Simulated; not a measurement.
# ZrO (singlet): correlated methods under varied settings

What do other methods and options give for ZrO (singlet) at this geometry, and how long do they take?

Program: an electronic-structure code, Gaussian basis. Level of theory: the settings change from run to run. These are calculated values, not measurements.

24 further runs of the same task are left out: 11 for a known fault of the program, 3 that didn't finish, 10 set aside as unsound or not needed.

### 1 What is computed

The geometry is a PBE0/def2-TZVP stationary point (not a proven minimum) of the parent state, kept for this charge and spin. No spin-orbit coupling is included. Elements past krypton take def2 core potentials.

2 atoms, charge 0, spin multiplicity 1.

Atoms are counted from 1 here; the program's logs count them from 0.

Bond lengths: Zr1–O2 1.723 Å.

### 2 CISD/def2-SVP

Contents of in.yaml:

```yaml
crystal:
  periodic: [false, false, false]
  atoms:
    - {symbol: Zr, position_ang: [0.000000, 0.000000, 0.000000]}
    - {symbol: O, position_ang: [0.000000, 0.000000, 1.723000]}
basis:
  gaussian: {orbitals: def2-SVP}
correlation: {active_space: {ras: {orbitals: [10, 0, 35], electrons: 20, max_holes: 2, max_particles: 2}, fixed_orbitals: true}}
accuracy: high
scf: {lower_state_search: off}
```

The run is started by

```
> dft run in.yaml --threads 1 --pin off --events-out ev --progress --plain --max-ram 2393MiB
```

What it wrote:

```text
Functional definition: HF
  name "HF"
  cite "Fock, Z. Phys. 61, 126 (1930) doi:10.1007/BF01340294"
  parent pbe
  exchange = exact_x
  correlation = 0
these checks for a lower state are left out or cut short: stability, starts, cluster_reference, orbital_swaps, neighbouring_geometries, increment
861 factors; integrals over basis functions are off by at most 3.2e-9 eV
mean field evaluation 1: about -3291.7572 eV, gradient 6.0e1 eV
mean field evaluation 2: about -3291.7637 eV, gradient 6.0e1 eV
mean field evaluation 4: about -3300.1136 eV, gradient 3.2e0 eV
mean field evaluation 8: about -3300.1704 eV, gradient 9.5e-4 eV
mean field -3300.17036207 eV, -121.2790238704 hartree, gradient 6.3e-8 eV, S^2 0.000000; 0 other end points of the search recorded, 0 dependent functions left out
reference -3300.17036207 eV, -121.2790238704 hartree; 10, 10 occupied and 35, 35 virtual orbitals, 861 factors
state -3310.57387986 eV, -121.6613460973 hartree
Total energy: -3310.57387986 eV, -121.6613460973 hartree
Checks for a lower state left out: stability, starts, cluster_reference, orbital_swaps, neighbouring_geometries, increment
```

Run time: 3.3 s. Hardware: 1 thread of Arm Neoverse V2, shared host.

From the report: 47,023 determinants.

### 3 BCCD(T) on RHF/def2-SVP

Contents of in.yaml:

```yaml
crystal:
  periodic: [false, false, false]
  atoms:
    - {symbol: Zr, position_ang: [0.000000, 0.000000, 0.000000]}
    - {symbol: O, position_ang: [0.000000, 0.000000, 1.723000]}
basis:
  gaussian: {orbitals: def2-SVP}
magnetization: {spin_polarized: false}
correlation: {method: bccd_t, electrons: outside_noble_gas}
scf: {lower_state_search: off}
output: {forces: true}
```

The command is unchanged.

What it wrote, shortened:

```text
Functional definition: HF
  name "HF"
  cite "Fock, Z. Phys. 61, 126 (1930) doi:10.1007/BF01340294"
  parent pbe
[...]
456 factors; integrals over basis functions are off by at most 7.8e-4 eV
[...]
mean field -3300.17028131 eV, -121.2790209022 hartree, gradient 2.3e-6 eV, S^2 0.000000; 0 other end points of the search recorded, 0 dependent functions left out; unrestricted orbitals would lower it
5 core orbitals not correlated: weight in the atoms' cores, before any rotation towards them, 0.929 or more for the frozen orbitals, at most 0.063 for the correlated occupied ones
reference -3300.17028131 eV, -121.2790209022 hartree; 5, 5 occupied and 35, 35 virtual orbitals, 456 factors
second order -8.25252781 eV of doubles, -0.00000000 eV of singles
cycle   1  -6.71416810 eV  change     1.5e0 eV  update   2.1e-1
[...]
cycle  16  -7.79330936 eV  change   -2.2e-6 eV  update   7.3e-7
perturbative correction -0.62707457 eV, -0.0230445653 hartree
[...]
Total energy: -3308.59066524 eV, -121.5884643042 hartree
Atom 0 at     0.000000     0.000000     0.000000 Å, force    -0.000000     0.000000    -0.734329 eV/Å
Atom 1 at     0.000000     0.000000     1.723000 Å, force    -0.000000     0.000000     0.734329 eV/Å
Dipole moment:     0.000000    -0.000000    -0.450552 e Å
Checks for a lower state left out: starts, cluster_reference, orbital_swaps, neighbouring_geometries, increment
```

It took 1.3 s on 1 thread of Arm Neoverse V2, shared host.

From the report: correlation -8.4204 eV; largest double amplitude 0.12.

### 4 MP2 on RHF/def2-mTZVP

Contents of in.yaml:

```yaml
crystal:
  periodic: [false, false, false]
  atoms:
    - {symbol: Zr, position_ang: [0.000000, 0.000000, 0.000000]}
    - {symbol: O, position_ang: [0.000000, 0.000000, 1.723000]}
basis:
  gaussian: {orbitals: def2-mTZVP, fitting: {mean_field: def2-universal-jkfit}}
magnetization: {spin_polarized: false}
correlation: {method: mp2, electrons: all}
output: {forces: true}
```

The command is unchanged.

What it wrote, shortened:

```text
Functional definition: HF
  name "HF"
  cite "Fock, Z. Phys. 61, 126 (1930) doi:10.1007/BF01340294"
  parent pbe
[...]
332 factors; integrals over basis functions are off by at most 9.2e-1 eV
[...]
mean field -3302.68369233 eV, -121.3713870536 hartree, gradient 2.8e-6 eV, S^2 0.000000; 3 other end points of the search recorded, 0 dependent functions left out; unrestricted orbitals would lower it
[...]
reference -3302.68369233 eV, -121.3713870536 hartree; 10, 10 occupied and 47, 47 virtual orbitals, 332 factors
second order -13.69966036 eV of doubles, -0.00000000 eV of singles
[...]
Total energy: -3316.38335268 eV, -121.8748402858 hartree
Atom 0 at     0.000000     0.000000     0.000000 Å, force     0.000000     0.000000    -1.135875 eV/Å
Atom 1 at     0.000000     0.000000     1.723000 Å, force    -0.000000    -0.000000     1.135875 eV/Å
Dipole moment:     0.000000    -0.000000    -0.461449 e Å
```

Wall time 0.48 s (1 thread of Arm Neoverse V2, shared host).

### 5 CCSD(T) on RHF/def2-SVP

Contents of in.yaml:

```yaml
crystal:
  periodic: [false, false, false]
  atoms:
    - {symbol: Zr, position_ang: [0.000000, 0.000000, 0.000000]}
    - {symbol: O, position_ang: [0.000000, 0.000000, 1.723000]}
basis:
  gaussian: {orbitals: def2-SVP}
magnetization: {spin_polarized: false}
correlation: {method: ccsd_t, electrons: outside_noble_gas}
accuracy: high
```

The command is unchanged.

What it wrote, shortened:

```text
Functional definition: HF
  name "HF"
  cite "Fock, Z. Phys. 61, 126 (1930) doi:10.1007/BF01340294"
  parent pbe
[...]
861 factors; integrals over basis functions are off by at most 3.2e-9 eV
[...]
mean field -3300.17036207 eV, -121.2790238704 hartree, gradient 6.3e-8 eV, S^2 0.000000; 3 other end points of the search recorded, 0 dependent functions left out; unrestricted orbitals would lower it
determinant -3300.17036207 eV, -121.2790238704 hartree, with singles and doubles -3308.05921987 eV, -121.5689340471 hartree
determinant -3298.28323524 eV, -121.2096732385 hartree, with singles and doubles -3305.73933973 eV, -121.4836800244 hartree
5 core orbitals not correlated: weight in the atoms' cores, before any rotation towards them, 0.929 or more for the frozen orbitals, at most 0.063 for the correlated occupied ones
reference -3300.17036207 eV, -121.2790238704 hartree; 5, 5 occupied and 35, 35 virtual orbitals, 861 factors
second order -8.25255679 eV of doubles, -0.00000000 eV of singles
cycle   1  -7.89551928 eV  change   -6.7e-3 eV  update   3.7e-3
[...]
cycle  26  -7.89594239 eV  change  -1.1e-10 eV  update  6.5e-10
perturbative correction -0.49373015 eV, -0.0181442483 hartree
Total energy: -3308.56003461 eV, -121.5873386493 hartree
```

It took 1.4 s on 1 thread of Arm Neoverse V2, shared host.

From the report: correlation -8.3897 eV; T1 0.035; largest double amplitude 0.12.

### 6 CISD/def2-SVP

Contents of in.yaml:

```yaml
crystal:
  periodic: [false, false, false]
  atoms:
    - {symbol: Zr, position_ang: [0.000000, 0.000000, 0.000000]}
    - {symbol: O, position_ang: [0.000000, 0.000000, 1.723000]}
basis:
  gaussian: {orbitals: def2-SVP, fitting: {mean_field: def2-universal-jkfit}}
correlation: {active_space: {ras: {orbitals: [9, 0, 35], electrons: 18, max_holes: 2, max_particles: 2}, fixed_orbitals: true}}
```

The command is unchanged.

What it wrote:

```text
Functional definition: HF
  name "HF"
  cite "Fock, Z. Phys. 61, 126 (1930) doi:10.1007/BF01340294"
  parent pbe
  exchange = exact_x
  correlation = 0
332 factors; integrals over basis functions are off by at most 9.3e-2 eV
mean field evaluation 1: about -3291.7645 eV, gradient 6.0e1 eV
mean field evaluation 2: about -3273.9832 eV, gradient 1.1e2 eV
mean field evaluation 4: about -3300.1618 eV, gradient 9.8e-1 eV
mean field evaluation 8: about -3300.1689 eV, gradient 2.0e-6 eV
mean field evaluation 16: about -3298.4163 eV, gradient 2.2e0 eV
mean field evaluation 32: about -3300.1680 eV, gradient 3.1e-1 eV
mean field -3300.16892966 eV, -121.2789712303 hartree, gradient 2.0e-6 eV, S^2 0.000000; 3 other end points of the search recorded, 0 dependent functions left out
reference -3300.16892966 eV, -121.2789712303 hartree; 10, 10 occupied and 35, 35 virtual orbitals, 332 factors
state -3310.52608221 eV, -121.6595895662 hartree
Total energy: -3310.52608221 eV, -121.6595895662 hartree
```

Wall time 2.2 s (1 thread of Arm Neoverse V2, shared host).

From the report: 37,616 determinants.

### 7 All runs side by side

| level | correlated | functions | energy (eV) | time |
| --- | --- | --- | --- | --- |
| CISD/def2-SVP | all | 45 | -3310.5739 | 3.3 s |
| BCCD(T) on RHF/def2-SVP | outside noble gas | 45 | -3308.5907 | 1.3 s |
| MP2 on RHF/def2-mTZVP | all | 57 | -3316.3834 | 0.48 s |
| CCSD(T) on RHF/def2-SVP | outside noble gas | 45 | -3308.5600 | 1.4 s |
| CISD/def2-SVP | valence | 45 | -3310.5261 | 2.2 s |

### 8 What came out

```
quantity                          value
    runs                              5
quickest  MP2 on RHF/def2-mTZVP, 0.48 s
 slowest           CISD/def2-SVP, 3.3 s
```

What this shows: Total energies in different bases, with other cores or another treatment of relativity can't be set against each other. CISD/def2-SVP took 7 times as long as MP2 on RHF/def2-mTZVP; the jobs differ in more than the method.
